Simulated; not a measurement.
**AsH (triplet): inputs that go wrong at distance As1–H2 = 2.122 Å**

2 inputs are run for AsH (triplet) as typed; the log has to tell whether the result can be used and what must change.

The runs use an electronic-structure code, Gaussian basis; the settings change from run to run.

14 further runs of the same task are left out: 1 for a known fault of the program, 9 that didn't finish, 4 set aside as unsound or not needed.

**1. The system**

The geometry derives from a PBE0/def2-TZVP stationary point (not a proven minimum). One bond is set to the value named and the two fragments are kept rigid. No spin-orbit coupling is included. The filled d shell of As may be among the frozen orbitals whatever the setting's name suggests; the logs give the count.

2 atoms, charge 0, spin multiplicity 3.

Atoms are counted from 1 here; the program's logs count them from 0.

No contacts short enough for the rule that draws bonds.

**2. Try 1**

in.yaml reads:

```yaml
crystal:
  periodic: [false, false, false]
  atoms:
    - {symbol: As, position_ang: [0.000000, 0.000000, 0.000000]}
    - {symbol: H, position_ang: [0.000000, 0.000000, 2.122000]}
basis:
  gaussian: {orbitals: aug-cc-pVDZ}
magnetization: {spin_polarized: false, initial_magnetization: 2}
correlation: {method: fic_mrcisd_q, electrons: outside_noble_gas, active_space: {window: {electrons: 4, orbitals: 4}, states: [{multiplicity: 3, weights: [1, 1]}], root: 2}}
```

Command:

```bash
> dft run in.yaml --threads 1 --pin off --events-out ev --progress --plain --max-ram 2393MiB
```

Log:

```text
Error: the active space averages no state 2, counted from zero
```

Wall time 0.03 s (1 thread of Intel Xeon 6975P-C, shared host).

What is wrong: The run was refused. The root asked for lies beyond the states averaged. Fix: average more states or name a lower root.

**3. Try 2**

in.yaml reads:

```yaml
crystal:
  periodic: [false, false, false]
  atoms:
    - {symbol: As, position_ang: [0.000000, 0.000000, 0.000000]}
    - {symbol: H, position_ang: [0.000000, 0.000000, 4.009943]}
basis:
  gaussian: {orbitals: aug-cc-pVDZ}
magnetization: {spin_polarized: true, initial_magnetization: 2}
correlation: {method: ccsd, electrons: outside_noble_gas}
scf: {omitted_lower_state_checks: [cluster_reference]}
output: {forces: true}
```

The command is unchanged.

Log (excerpt; [...] marks lines left out):

```text
Functional definition: HF
  name "HF"
  cite "Fock, Z. Phys. 61, 126 (1930) doi:10.1007/BF01340294"
  parent pbe
[...]
509 factors; integrals over basis functions are off by at most 7.6e-4 eV
[...]
mean field -60808.40776285 eV, -2234.6677678657 hartree, gradient 1.3e-6 eV, S^2 2.996945; 11 other end points of the search recorded, 0 dependent functions left out
14 core orbitals not correlated: weight in the atoms' cores, before any rotation towards them, 1.000 or more for the frozen orbitals, at most 0.000 for the correlated occupied ones
reference -60808.40776285 eV, -2234.6677678657 hartree; 4, 2 occupied and 27, 29 virtual orbitals, 509 factors
second order -1.56190865 eV of doubles, -0.00000000 eV of singles
cycle   1  -1.88451184 eV  change   -3.2e-1 eV  update   4.2e-2
[...]
cycle  17  -1.97710419 eV  change    1.1e-6 eV  update   1.4e-6
[...]
Total energy: -60810.38486704 eV, -2234.7404251046 hartree
Atom 0 at     0.000000     0.000000     0.000000 Å, force     0.000000    -0.000000     0.022338 eV/Å
Atom 1 at     0.000000     0.000000     4.009943 Å, force     0.000000     0.000000    -0.022338 eV/Å
Dipole moment:     0.000000     0.000000    -0.005235 e Å
Checks for a lower state left out: cluster_reference
```

Run time: 2.3 s. Hardware: 1 thread of Intel Xeon 6975P-C, shared host.

**Diagnosis.** The run converged, which proves nothing about the input. The coordinates are scaled by the bohr-ångström factor. The shortest distance is 4.01 Å, against 2.12 Å in the geometry of step 1. Its energy belongs to another geometry. Cure: restore the coordinates in ångström.

**4. Summary**

```
try                      level      ended                                                   cause    time
  1  MRCISD+Q(4,4)/aug-cc-pVDZ    refused      the root asked for lies beyond the states averaged  0.03 s
  2    CCSD on UHF/aug-cc-pVDZ  converged  the coordinates are scaled by the bohr-ångström factor   2.3 s
```

1 refused, 1 converged. The input that converges on a wrong geometry or spin is the dangerous one: no error points at it, so geometry and ⟨S²⟩ have to be checked.
